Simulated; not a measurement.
# B4AsRu: what a guessed cell relaxes into

Where does this trial cell of B4AsRu go when cell and atoms are let free?

Computed with an electronic-structure code (DFT PBE, scalar-relativistic, plane waves, PAW, unless a step's input says otherwise).

3 further runs of the same task are left out: 2 that didn't finish, 1 set aside as unsound or not needed.

**1. The system as given**

Symmetry: F-43m, No. 216, cubic system. Conventional cell: a = 6.499 Å, b = 6.499 Å, c = 6.499 Å, α = 90.00°, β = 90.00°, γ = 90.00°. Around B (site symmetry 3m) lie 6 B at 2.29 to 2.30 Å and 3 As at 2.69 Å and 3 Ru at 2.69 Å. As (site symmetry -43m) is surrounded by 12 B at 2.69 Å and 4 Ru at 2.81 Å. Ru (site symmetry -43m) is surrounded by 12 B at 2.69 Å and 4 As at 2.81 Å.

As a file:

```xyz
6
Lattice="0.0000 3.2494 3.2494 3.2494 0.0000 3.2494 3.2494 3.2494 0.0000" Properties=species:S:1:pos:R:3 pbc="T T T"
B     2.4360    4.0627    4.0627
B     2.4360    2.4360    2.4360
B     4.0627    2.4360    4.0627
B     4.0627    4.0627    2.4360
As    0.0000    0.0000    0.0000
Ru    4.8741    4.8741    4.8741
```

Recipe of the guess: species swapped into a database cell of CeYRh4 (F-43m, No. 216), with Ru on the Ce sites, As on the Y sites and B on the Rh sites. Lengths come from tabulated atomic sizes and are only a guess.

**2. A first look at the guess**

The input, input.yaml:

```yaml
crystal:
  lattice:
    - [0.0, 3.2493674, 3.2493674]
    - [3.2493674, 0.0, 3.2493674]
    - [3.2493674, 3.2493674, 0.0]
  atoms:
    - { symbol: B, position: [0.87545499, 0.37484834, 0.37484834] }
    - { symbol: B, position: [0.37484834, 0.37484834, 0.37484834] }
    - { symbol: B, position: [0.37484834, 0.87545499, 0.37484834] }
    - { symbol: B, position: [0.37484834, 0.37484834, 0.87545499] }
    - { symbol: As, position: [0.0, 0.0, 0.0] }
    - { symbol: Ru, position: [0.75, 0.75, 0.75] }
basis:
  ecutwfc: 420
kpoints:
  mp_grid: { grid: [4, 4, 4] }
hamiltonian:
  xc: pbe
scf:
  occupations: { method: gaussian, width: 0.1 }
  lower_state_search: "off"
output:
  forces: true
  stress: true
  eigenvalues: true
```

Command:

```sh
$ dft run input.yaml --threads 1 --pin off --max-ram 2048MiB --backend cpu --events-out ev --progress --plain --runs-dir out
```

The program printed (excerpt; [...] marks lines left out):

```text
[...]
SCF converged after 7 iterations
Free energy (F): -11349.881341 eV
[...]
E sigma→0 (E₀):  -11349.864525 eV
Entropy (-TS):   -0.033633 eV (-5.606 meV/atom)
Fermi energy:    12.876393 eV
[...]
--- Forces (eV/Å), atoms counted from 1 ---
  atom   1  B     -0.05956329     0.05956329     0.05956329
  atom   2  B     -0.05956329    -0.05956329    -0.05956329
  atom   3  B      0.05956329    -0.05956329     0.05956329
  atom   4  B      0.05956329     0.05956329    -0.05956329
  atom   5  As     0.00000000     0.00000000     0.00000000
  atom   6  Ru    -0.00000000     0.00000000    -0.00000000
[...]
--- Stress (GPa, compression-positive) ---
      -28.014560       0.000000       0.000000
        0.000000     -28.014560       0.000000
       -0.000000       0.000000     -28.014560
  P = ⅓ Tr σ = -28.0146 GPa (-280.146 kbar)
--- Band table (eV; the first three rows and the last of 8) ---
  k-point 0: bands = ["-60.1706", "-30.1793", "-30.1793", "-30.1793", "-23.9592", "-23.9592", "-23.9586", "-23.9586", "-23.9586", "-1.7512", "5.0886", "6.5718", "6.5718", "6.5718", "7.0719", "8.6390", "8.6390", "9.1616", "9.1616", "9.1616", "12.9252", "12.9252", "12.9252", "13.5146", [...]
[...]
```

It took 3 s on 1 thread of Arm Neoverse N1, shared host; peak memory 0.3 GiB.

Read-out: pressure -28.0 GPa, largest force 0.10 eV/Å, gap on this mesh none (metal). A cheap, loose relaxation comes first.

**3. A loose first relaxation**

Edit input.yaml of step 2 so:

```diff
@@ -25 +25,6 @@
   eigenvalues: true
+relax:
+  adjacent_minimum: "off"
+  f_tol: 0.04
+  max_steps: 70
+  cell: { stress_tol: 0.4 }
```

Command:

```sh
$ dft run input.yaml --threads 1 --pin off --max-ram 2048MiB --backend cpu --events-out ev --progress --plain --runs-dir out
```

The program printed:

```text
Warning: RAYON_NUM_THREADS=1 ignored (pool sized by the plan → 1); use --threads N
Engine: dft, aarch64-unknown-linux-gnu
Pseudopotentials: kind: paw
Pseudopotential: B, paw, valence charge 3, recommended cutoff 420 eV (normal), B.paw
Pseudopotential: As, paw, valence charge 15, recommended cutoff 420 eV (normal), As.paw
Pseudopotential: Ru, paw, valence charge 16, recommended cutoff 420 eV (normal), Ru.paw
Functional definition: PBE
  parameter kappa = 0.804
  parameter beta = 0.06672455060314922
  exchange = pbe_x(kappa = kappa, mu = beta*pi^2/3)
  correlation = pbe_c(beta = beta)
Crystal: 6 atoms, lattice volume = 68.616 Å³
Basis set: ecut = 420 eV, 1363 PW (Γ), exchange–correlation on 64×64×64 points (8 copies of the dense FFT grid, shifted against one another)
Bands: 28, of which v1, the nominal top of the filled ones, is band 22 counted from 1 (21 counted from 0)
Symmetry: 24 space group operations
Space group: F-43m (ITA 216), of the structure as read, at distance tolerance 4.1e-5 Å
k-points: 8 of 64 (time reversal used)
Non-local potential: B, projectors of the file, l = 0: 2, l = 1: 2, l = 2: 1
Non-local potential: As, projectors of the file, l = 0: 2, l = 1: 2, l = 2: 3, l = 3: 1
Non-local potential: Ru, projectors of the file, l = 0: 3, l = 1: 2, l = 2: 2, l = 3: 1
PAW form: soft (Blöchl's): semilocal exchange-correlation on the pseudo side does not see the compensation charge
PAW one-centre angular grid: B, 110 points (default); XC on 64 Gauss nodes
PAW one-centre angular grid: As, 590 points (default); XC on 64 Gauss nodes
PAW one-centre angular grid: Ru, 590 points (default); XC on 64 Gauss nodes
Initial density: superposition of atomic densities (neutral atoms: chi_scale 0, normalization atom), corrected by the library's trained network
Initial wavefunctions: pseudopotential atomic-orbital guess
Functional: x = pbe(κ = 0.804, μ = 0.2195149727645171), c = pbe(β = 0.06672455060314922)
SCF iter   1: F=—  HF=-11349.887676 eV  |F-HF|=—  |Δ(HF+E_count)|=         —  Δρ=9.49e-3  dr2=7.33e-2  ethr=1.77e-3  ⟨swp⟩=5.2  Hψ=793  notcnv=0
preconditioner: auto → Kerker (q_TF=auto, 2.524 Å⁻¹)  [metal: Δε(μ)=0.036 eV  Ē_g=7.203 eV  σ=0.100 eV  W_gap=0.20  n_scr=14 (ndim 8)  ℏωp=22.4 eV  f_vac=0.000  D(μ)=7.00/eV (n_scr^D=88)]
SCF iter   2: F=—  HF=-11349.882778 eV  |F-HF|=—  |Δ(HF+E_count)|=   4.90e-3  Δρ=4.07e-3  dr2=1.26e-2  ethr=1.71e-4  ⟨swp⟩=1.0  Hψ=288  notcnv=0
SCF iter   3: F=—  HF=-11349.881393 eV  |F-HF|=—  |Δ(HF+E_count)|=   1.39e-3  Δρ=6.42e-4  dr2=3.21e-4  ethr=2.94e-5  ⟨swp⟩=1.6  Hψ=221  notcnv=0  defer=1
SCF iter   4: F=—  HF=-11349.881345 eV  |F-HF|=—  |Δ(HF+E_count)|=   4.72e-5  Δρ=1.31e-4  dr2=9.06e-6  ethr=7.48e-7  ⟨swp⟩=2.0  Hψ=347  notcnv=0
SCF iter   5: F=—  HF=-11349.881341 eV  |F-HF|=—  |Δ(HF+E_count)|=   3.97e-6  Δρ=7.49e-5  dr2=2.29e-6  ethr=2.11e-8  ⟨swp⟩=2.0  Hψ=372  notcnv=0
SCF iter   6: F=—  HF=-11349.881341 eV  |F-HF|=—  |Δ(HF+E_count)|=   1.04e-7  Δρ=1.45e-5  dr2=1.87e-7  ethr=5.34e-9  ⟨swp⟩=2.6  Hψ=378  notcnv=0
SCF iter   7: F=-11349.881341 eV  HF=-11349.881341 eV  |F-HF|=1.14e-9  |Δ(HF+E_count)|=   4.39e-9  Δρ=1.69e-6  dr2=2.22e-9  ethr=2.33e-10  ⟨swp⟩=6.6  Hψ=739  notcnv=0
SCF 1 converged in 7 iterations: F = -11349.881341 eV  dr2 = 2.22e-9
relax step   1: F+E_penalty+E_count = -11349.88134137 eV  Δ(F+E_penalty+E_count) = +0.000e0 eV  max|allowed force component| = 5.956e-2 eV/Å  Δτ_max = 0.0000 Å  P = -28.015 GPa  Ω = 68.616 Å³  (7 SCF iters, dr2 threshold 1.00e-7 eV, accepted)
Crystal: 6 atoms, lattice volume = 59.062 Å³
Basis set: ecut = 420 eV, 1139 PW (Γ), exchange–correlation on 64×64×64 points (8 copies of the dense FFT grid, shifted against one another)
Initial density: handed on by an earlier stage of this run
Initial wavefunctions: those handed on with the density
SCF iter   1: F=—  HF=-11351.272743 eV  |F-HF|=—  |Δ(HF+E_count)|=         —  Δρ=3.32e-2  dr2=1.35e0  ethr=3.10e-3  ⟨swp⟩=6.4  Hψ=1010  notcnv=0
preconditioner: auto → Kerker (q_TF=auto, 2.588 Å⁻¹)  [metal: Δε(μ)=0.081 eV  Ē_g=8.214 eV  σ=0.100 eV  W_gap=0.39  n_scr=14 (ndim 8)  ℏωp=24.2 eV  f_vac=0.000  D(μ)=4.60/eV (n_scr^D=58)]
SCF iter   2: F=—  HF=-11351.173826 eV  |F-HF|=—  |Δ(HF+E_count)|=   9.89e-2  Δρ=1.37e-2  dr2=2.60e-1  ethr=3.10e-3  ⟨swp⟩=1.0  Hψ=288  notcnv=0
SCF iter   3: F=—  HF=-11351.147176 eV  |F-HF|=—  |Δ(HF+E_count)|=   2.66e-2  Δρ=2.02e-3  dr2=4.81e-3  ethr=6.06e-4  ⟨swp⟩=1.8  Hψ=234  notcnv=0  defer=6
SCF iter   4: F=—  HF=-11351.146229 eV  |F-HF|=—  |Δ(HF+E_count)|=   9.48e-4  Δρ=3.44e-4  dr2=6.88e-5  ethr=1.12e-5  ⟨swp⟩=2.9  Hψ=395  notcnv=0  defer=6
SCF iter   5: F=—  HF=-11351.146163 eV  |F-HF|=—  |Δ(HF+E_count)|=   6.61e-5  Δρ=1.89e-4  dr2=1.60e-5  ethr=1.60e-7  ⟨swp⟩=2.1  Hψ=355  notcnv=0  defer=7
SCF iter   6: F=—  HF=-11351.146161 eV  |F-HF|=—  |Δ(HF+E_count)|=   1.83e-6  Δρ=4.00e-5  dr2=1.26e-6  ethr=3.73e-8  ⟨swp⟩=2.1  Hψ=366  notcnv=0  defer=7
SCF iter   7: F=-11351.146160 eV  HF=-11351.146160 eV  |F-HF|=3.25e-8  |Δ(HF+E_count)|=   2.53e-7  Δρ=8.11e-6  dr2=5.05e-8  ethr=1.40e-9  ⟨swp⟩=7.9  Hψ=909  notcnv=0
SCF 2 converged in 7 iterations: F = -11351.146160 eV  dr2 = 5.05e-8
relax step   2: F+E_penalty+E_count = -11351.14616042 eV  Δ(F+E_penalty+E_count) = -1.265e0 eV  max|allowed force component| = 1.123e-1 eV/Å  Δτ_max = 0.0034 Å  P = -11.250 GPa  Ω = 59.062 Å³  energy of the carried Pulay correction = +8.881e-3 eV  (7 SCF iters, dr2 threshold 6.00e-7 eV, accepted)
Crystal: 6 atoms, lattice volume = 53.971 Å³
Basis set: ecut = 420 eV, 1067 PW (Γ), exchange–correlation on 64×64×64 points (8 copies of the dense FFT grid, shifted against one another)
iter 1 solved again at ethr=1.19e-3 eV; its pass at ethr=3.10e-3 eV (dr2=5.11e-1 eV) is discarded
SCF iter   1: F=—  HF=-11351.316604 eV  |F-HF|=—  |Δ(HF+E_count)|=         —  Δρ=2.14e-2  dr2=5.15e-1  ethr=1.19e-3  ⟨swp⟩=1.0  Hψ=1201  notcnv=0
preconditioner: auto → Kerker (q_TF=auto, 2.627 Å⁻¹)  [metal: Δε(μ)=0.061 eV  Ē_g=8.888 eV  σ=0.100 eV  W_gap=0.33  n_scr=14 (ndim 8)  ℏωp=25.3 eV  f_vac=0.000  D(μ)=4.65/eV (n_scr^D=58)]
SCF iter   2: F=—  HF=-11351.274015 eV  |F-HF|=—  |Δ(HF+E_count)|=   4.26e-2  Δρ=1.01e-2  dr2=1.26e-1  ethr=1.19e-3  ⟨swp⟩=1.4  Hψ=228  notcnv=0
preconditioner: auto → none  [insulator: Δε(μ)=0.158 eV  Ē_g=8.891 eV  σ=0.100 eV  W_gap=0.74  n_scr=14 (ndim 8)  ℏωp=25.3 eV  f_vac=0.000  D(μ)=3.30/eV (n_scr^D=26)  ε∞_Penn≈9.1]
SCF iter   3: F=—  HF=-11351.257285 eV  |F-HF|=—  |Δ(HF+E_count)|=   1.67e-2  Δρ=2.38e-3  dr2=5.20e-3  ethr=2.94e-4  ⟨swp⟩=1.1  Hψ=237  notcnv=0
SCF iter   4: F=—  HF=-11351.256624 eV  |F-HF|=—  |Δ(HF+E_count)|=   6.62e-4  Δρ=5.78e-4  dr2=3.94e-4  ethr=1.21e-5  ⟨swp⟩=2.2  Hψ=302  notcnv=0
SCF iter   5: F=—  HF=-11351.256573 eV  |F-HF|=—  |Δ(HF+E_count)|=   5.11e-5  Δρ=9.99e-5  dr2=3.86e-6  ethr=9.16e-7  ⟨swp⟩=2.1  Hψ=266  notcnv=0
SCF iter   6: F=—  HF=-11351.256573 eV  |F-HF|=—  |Δ(HF+E_count)|=   4.85e-7  Δρ=6.10e-5  dr2=3.66e-6  ethr=1.40e-9  ⟨swp⟩=6.4  Hψ=1044  notcnv=0
SCF iter   7: F=-11351.256573 eV  HF=-11351.256573 eV  |F-HF|=1.31e-8  |Δ(HF+E_count)|=   4.22e-7  Δρ=3.35e-6  dr2=5.02e-9  ethr=1.40e-9  ⟨swp⟩=3.0  Hψ=778  notcnv=0
SCF 3 converged in 7 iterations: F = -11351.256573 eV  dr2 = 5.02e-9
relax step   3: F+E_penalty+E_count = -11351.25657265 eV  Δ(F+E_penalty+E_count) = -1.104e-1 eV  max|allowed force component| = 1.689e-1 eV/Å  Δτ_max = 0.0152 Å  P = +7.078 GPa  Ω = 53.971 Å³  energy of the carried Pulay correction = +1.418e-2 eV  (7 SCF iters, dr2 threshold 6.00e-7 eV, accepted)
[... 11 lines left out ...]
relax step   4: F+E_penalty+E_count = -11351.31382546 eV  Δ(F+E_penalty+E_count) = -5.725e-2 eV  max|allowed force component| = 2.082e-1 eV/Å  Δτ_max = 0.0188 Å  P = +0.169 GPa  Ω = 55.634 Å³  energy of the carried Pulay correction = +1.240e-2 eV  (6 SCF iters, dr2 threshold 6.00e-7 eV, accepted)
[... 11 lines left out ...]
relax step   5: F+E_penalty+E_count = -11351.46858478 eV  Δ(F+E_penalty+E_count) = -1.548e-1 eV  max|allowed force component| = 1.913e-1 eV/Å  Δτ_max = 0.1040 Å  P = -2.164 GPa  Ω = 56.936 Å³  energy of the carried Pulay correction = +1.104e-2 eV  (6 SCF iters, dr2 threshold 6.00e-7 eV, accepted)
[... 11 lines left out ...]
relax step   6: F+E_penalty+E_count = -11350.66226202 eV  Δ(F+E_penalty+E_count) = +8.063e-1 eV  max|allowed force component| = 2.133e0 eV/Å  Δτ_max = 0.1948 Å  P = +10.674 GPa  Ω = 58.056 Å³  energy of the carried Pulay correction = +9.895e-3 eV  (8 SCF iters, dr2 threshold 6.00e-7 eV, rejected (line search))
[... 11 lines left out ...]
relax step   7: F+E_penalty+E_count = -11351.49607624 eV  Δ(F+E_penalty+E_count) = -2.749e-2 eV  max|allowed force component| = 3.646e-2 eV/Å  Δτ_max = 0.0347 Å  P = -0.337 GPa  Ω = 56.853 Å³  energy of the carried Pulay correction = +1.113e-2 eV  (8 SCF iters, accepted)
[... 12 lines left out ...]
relax step   8: F+E_penalty+E_count = -11351.48917078 eV  Δ(F+E_penalty+E_count) = +6.905e-3 eV  max|allowed force component| = 3.601e-2 eV/Å  Δτ_max = 0.0000 Å  P = -0.426 GPa  Ω = 56.853 Å³  stress off target by 4.26e-1 GPa  SCF on the basis re-selected at this cell (its energy is not comparable with the rows above)  (6 SCF iters)
[... 13 lines left out ...]
relax step   9: F+E_penalty+E_count = -11351.48998443 eV  Δ(F+E_penalty+E_count) = -8.136e-4 eV  max|allowed force component| = 8.930e-4 eV/Å  Δτ_max = 0.0061 Å  P = -0.010 GPa  Ω = 56.825 Å³  energy of the carried Pulay correction = +3.171e-5 eV  (6 SCF iters, dr2 threshold 4.53e-7 eV, accepted)
iter 1 solved again at ethr=5.12e-8 eV; its pass at ethr=3.10e-3 eV (dr2=2.20e-5 eV) is discarded
SCF iter   1: F=—  HF=-11351.489946 eV  |F-HF|=—  |Δ(HF+E_count)|=         —  Δρ=3.31e-6  dr2=1.97e-9  ethr=5.12e-8  ⟨swp⟩=3.0  Hψ=1483  notcnv=0
eigensolver tolerance schedule: the retry pair's looser diagonalisation over-reported the residual by 11154.68 of it (diagonalisation noise at 0.23 of the residual, at the tolerance the schedule requests for it); recorded, not acted on — ethr = c·dr2/N_el stays at c = 1.0e-1
preconditioner: auto → Kerker (q_TF=auto, 2.604 Å⁻¹)  [metal: Δε(μ)=0.017 eV  Ē_g=8.485 eV  σ=0.100 eV  W_gap=0.09  n_scr=14 (ndim 8)  ℏωp=24.6 eV  f_vac=0.000  D(μ)=6.48/eV (n_scr^D=88)]
SCF iter   2: F=—  HF=-11351.489947 eV  |F-HF|=—  |Δ(HF+E_count)|=   7.06e-7  Δρ=1.87e-6  dr2=7.58e-10  ethr=4.59e-12  ⟨swp⟩=2.9  Hψ=441  notcnv=0
iter 3 did not close the SCF: its close was put off for the readings that it lacked (scf_convergence_deferred on its scf_iter line)
SCF iter   3: F=-11351.489947 eV  HF=-11351.489947 eV  |F-HF|=5.09e-11  |Δ(HF+E_count)|=  4.95e-10  Δρ=3.67e-7  dr2=7.08e-11  ethr=1.76e-12  ⟨swp⟩=2.0  Hψ=392  notcnv=0
iter 4 did not close the SCF: its close was put off for the readings that it lacked (scf_convergence_deferred on its scf_iter line)
SCF iter   4: F=-11351.489947 eV  HF=-11351.489947 eV  |F-HF|=3.64e-12  |Δ(HF+E_count)|=  1.27e-11  Δρ=1.13e-7  dr2=4.82e-12  ethr=1.00e-12  ⟨swp⟩=1.1  Hψ=226  notcnv=0
iter 5 did not close the SCF: its close was put off for the readings that it lacked (scf_convergence_deferred on its scf_iter line)
SCF iter   5: F=-11351.489947 eV  HF=-11351.489947 eV  |F-HF|=0.00e0  |Δ(HF+E_count)|=  3.64e-12  Δρ=3.85e-8  dr2=7.25e-13  ethr=1.00e-12  ⟨swp⟩=1.0  Hψ=224  notcnv=0
iter 6 did not close the SCF: its close was put off for the readings that it lacked (scf_convergence_deferred on its scf_iter line)
SCF iter   6: F=-11351.489947 eV  HF=-11351.489947 eV  |F-HF|=3.64e-12  |Δ(HF+E_count)|=  3.64e-12  Δρ=5.63e-9  dr2=2.11e-14  ethr=1.00e-12  ⟨swp⟩=1.0  Hψ=224  notcnv=0
SCF iter   7: F=-11351.489947 eV  HF=-11351.489947 eV  |F-HF|=0.00e0  |Δ(HF+E_count)|=    0.00e0  Δρ=1.87e-9  dr2=2.23e-15  ethr=1.00e-12  ⟨swp⟩=1.0  Hψ=480  notcnv=0
SCF 10 converged in 7 iterations: F = -11351.489947 eV  dr2 = 2.23e-15
relax step  10: F+E_penalty+E_count = -11351.48994656 eV  Δ(F+E_penalty+E_count) = +3.787e-5 eV  max|allowed force component| = 9.023e-4 eV/Å  Δτ_max = 0.0000 Å  P = -0.008 GPa  Ω = 56.825 Å³  stress off target by 8.22e-3 GPa  SCF on the basis re-selected at this cell (its energy is not comparable with the rows above)  (7 SCF iters)
basis re-selected at this cell: Δ(F+E_penalty+E_count) = +3.787e-5 eV, ΔP = +0.002 GPa vs the last step (what re-selecting the basis moved, of the pressure what is left beyond the Pulay correction that the steps carried, after the strain that the cell walked since its last selection, with what the two solves' SCF thresholds leave and, on support functions, any second-order correction that the steps lacked; it is no measure of the basis error at this ecutwfc). This SCF's stress stands 8.22e-3 GPa from its target on what of the cell is left free (relax.cell.stress_tol is 4.00e-1 GPa) and its largest allowed force component is 9.02e-4 eV/Å (relax.f_tol is 4.00e-2 eV/Å): within both
SCF converged after 7 iterations
Free energy (F): -11351.489947 eV
Harris-Foulkes:  -11351.489947 eV  (|F-HF|=0.00e0)
Internal energy: -11351.457532 eV  (E = F + TS)
E sigma→0 (E₀):  -11351.473739 eV
Entropy (-TS):   -0.032414 eV (-5.402 meV/atom)
Fermi energy:    15.935878 eV
--- Per-component energies (eV) ---
  E_band       = -233.773442
  E_kinetic    = 802.357202
  E_local      = -3352.248391  (includes V_loc(G=0)·N_el)
  E_nonlocal   = -278.032418
  E_hartree    = 1531.015968
  E_xc         = -397.235020
  E_vxc        = -469.804025  (∫ρ·V_xc dr)
  E_paw        = -5608.765670  (= ΣΔE_a)
  E_vpaw       = 1.922418  (= ΣTr[D̂ρ^β])
  E_aug_tail   = -0.000164  (compensation charges beyond the density's cutoff)
  E_ewald      = -4048.549040
  E_smearing   = -0.032414  (= −TS)
  E_closure    = -0.000000  (closes the sum)
  Σ components = -11351.489947   (vs F -11351.489947, Δ=0.00e0)
--- Forces (eV/Å), atoms counted from 1 ---
  atom   1  B     -0.00090228     0.00090228     0.00090228
  atom   2  B     -0.00090228    -0.00090228    -0.00090228
  atom   3  B      0.00090228    -0.00090228     0.00090228
  atom   4  B      0.00090228     0.00090228    -0.00090228
  atom   5  As    -0.00000000     0.00000000    -0.00000000
  atom   6  Ru    -0.00000000     0.00000000    -0.00000000
  max |Σ_I F_I| component: 8.82e-16 eV/Å
--- Stress (GPa, compression-positive) ---
       -0.008217       0.000000       0.000000
        0.000000      -0.008217       0.000000
        0.000000       0.000000      -0.008217
  P = ⅓ Tr σ = -0.0082 GPa (-0.082 kbar)
--- Band table (eV; the first three rows and the last of 8) ---
  k-point 0: bands = ["-57.1292", "-27.1752", "-27.1752", "-27.1752", "-20.6901", "-20.6901", "-20.6901", "-20.6898", "-20.6898", "-0.5488", "7.3890", "8.6970", "8.6970", "8.6970", "9.8600", "10.9054", "10.9054", "11.2729", "11.2729", "11.2729", "17.1867", "17.1867", "17.1867", "17.4174", "17.4174", "17.4174", "18.5761", "18.5761"]
  k-point 1: bands = ["-57.1291", "-27.1783", "-27.1757", "-27.1757", "-20.6912", "-20.6904", "-20.6904", "-20.6896", "-20.6896", "0.0515", "5.1594", "7.8092", "8.3297", "8.3297", "10.7050", "10.7050", "11.3539", "12.6509", "12.6509", "13.4283", "15.5450", "15.5450", "15.8326", "17.6969", "17.6969", "18.7016", "20.2156", "20.2156"]
  k-point 2: bands = ["-57.1290", "-27.1814", "-27.1761", "-27.1761", "-20.6923", "-20.6904", "-20.6904", "-20.6896", "-20.6896", "1.1536", "3.1376", "7.5187", "7.9878", "7.9878", "11.3968", "11.5188", "11.5188", "12.3871", "12.3871", "15.4641", "15.8704", "15.8704", "16.5605", "17.5987", "17.5987", "19.0813", "19.6595", "19.6595"]
  k-point 7: bands = ["-57.1289", "-27.1796", "-27.1793", "-27.1775", "-20.6920", "-20.6915", "-20.6910", "-20.6894", "-20.6892", "2.4057", "2.4429", "5.8835", "6.4289", "9.9437", "11.2927", "11.4468", "11.4584", "12.8791", "13.1233", "14.9811", "15.0450", "16.4161", "17.1074", "18.3309", "18.3859", "19.1355", "20.6768", "20.9027"]
--- Relaxed structure (8 steps of the walk, 7 accepted, 2 SCFs on fresh bases) ---
  F+E_penalty+E_count = -11351.48994656 eV   max|allowed force component| = 9.023e-4 eV/Å   (the final SCF, on the basis selected at the relaxed cell)
  cell:  # Å, volume = 56.8249 Å³
    - [-2.720791153952613e-33, 3.0514257170597863, 3.0514257170597863]
    - [3.0514257170597863, -3.007171479002942e-34, 3.0514257170597863]
    - [3.0514257170597863, 3.0514257170597863, -3.388194192605816e-33]
  atoms:
    - { symbol: B, position: [0.9240221450666397, 0.35865928497778676, 0.35865928497778676] }
    - { symbol: B, position: [0.35865928497778676, 0.35865928497778676, 0.35865928497778676] }
    - { symbol: B, position: [0.35865928497778676, 0.9240221450666397, 0.35865928497778676] }
    - { symbol: B, position: [0.35865928497778676, 0.35865928497778676, 0.9240221450666397] }
    - { symbol: As, position: [-1.2790515248786894e-18, 9.898746583843765e-19, 1.1233409044586746e-18] }
    - { symbol: Ru, position: [0.7499999999999999, 0.7499999999999999, 0.7499999999999999] }
```

Wall time 34 s (1 thread of Arm Neoverse N1, shared host); peak memory 0.34 GiB.

Relaxation path:

| step | E - E(step 1) (eV/cell) | largest force component (eV/Å) | pressure (GPa) | volume (Å³) |
| --- | --- | --- | --- | --- |
| 1 | 0.0000 | 0.0596 | -28.01 | 68.62 |
| 2 | -1.2648 | 0.1123 | -11.25 | 59.06 |
| 3 | -1.3752 | 0.1689 | 7.08 | 53.97 |
| 4 | -1.4325 | 0.2082 | 0.17 | 55.63 |
| 5 | -1.5872 | 0.1913 | -2.16 | 56.94 |
| 6 | -0.7809 | 2.1328 | 10.67 | 58.06 |
| 7 | -1.6147 | 0.0365 | -0.34 | 56.85 |
| 8 | -1.6078 | 0.0360 | -0.43 | 56.85 |
| 9 | -1.6086 | 0.0009 | -0.01 | 56.82 |
| 10 | -1.6086 | 0.0009 | -0.01 | 56.82 |

Step 1 is the start. Steps 8, 10 each repeat the geometry before them on a plane-wave basis chosen anew, so the energy can jump there without any move. Step 6 was tried and not accepted.

Lengths and angles in the start's conventional setting:

|  | before | after | change |
| --- | --- | --- | --- |
| a (Å) | 6.499 | 6.103 | -6.1 % |
| b (Å) | 6.499 | 6.103 | -6.1 % |
| c (Å) | 6.499 | 6.103 | -6.1 % |
| volume (Å³/atom) | 11.44 | 9.47 | -17.2 % |
| shortest distance (Å) | 2.295 | 1.876 | -18.3 % |
| space group (0.01 Å) | F-43m | F-43m | same |

The run keeps the 24 symmetry operations of the start, so it could not have lowered the symmetry.

(Continued in part 2 of 3.)
